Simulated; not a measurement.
# ZrPbO3: a test of stability by relaxation, part 4 of 4

This session takes ZrPbO3 and sets out to break the symmetry and see whether a relaxation comes back and disturb the structure and relax it again.

DFT r2SCAN, scalar-relativistic, plane waves, PAW.

## 9. What came out

This closing draws on all 4 parts. Changes of volume or cell count from the first structure of part 1.

| quantity | value |
| --- | --- |
| cost of the disturbance (test of stability by relaxation, step 3) | 2240.5 meV/atom |
| end of the relaxation, from the reference (test of stability by relaxation, step 3) | -57.4 meV/atom |
| final space group (test of stability by relaxation, step 3) | R3m (tolerance 0.05 Å; reference Pm-3m) |
| volume change (test of stability by relaxation, step 3) | +2.40 % |
| cost of the disturbance (test of stability by relaxation, step 6) | 167.6 meV/atom |
| end of the relaxation, from the reference (test of stability by relaxation, step 6) | -57.4 meV/atom |
| final space group (test of stability by relaxation, step 6) | R3m (tolerance 0.05 Å; reference Pm-3m) |
| volume change (test of stability by relaxation, step 6) | +2.40 % |

**Reading.** Test of stability by relaxation, step 3: it ends 57.4 meV/atom below the reference in R3m: the more symmetric structure was not the lowest nearby. Test of stability by relaxation, step 6: it ends 57.4 meV/atom below the reference in R3m: the more symmetric structure was not the lowest nearby. These runs have no spin-orbit coupling; with Pb it would split and shift bands. Where forces pass 15 eV/Å atoms stand far too close, the PAW spheres overlap strongly and those numbers are rough.

Wall times with 5 atoms in the input, where recorded: r2SCAN single point (3 runs), 3.1 to 32 s each; r2SCAN cell relaxation (3 runs), 28 s to 5.2 min each. They ran on one thread of Arm Neoverse V2 or Intel Xeon 6975P-C (Granite Rapids). Launch command: `dft run input.yaml --threads 1 --pin off --max-ram 2560MiB --backend cpu --events-out ev --progress --plain --runs-dir out`. This isn't a like-for-like benchmark. The hosts were shared, so the times are rough. The program was a development build.
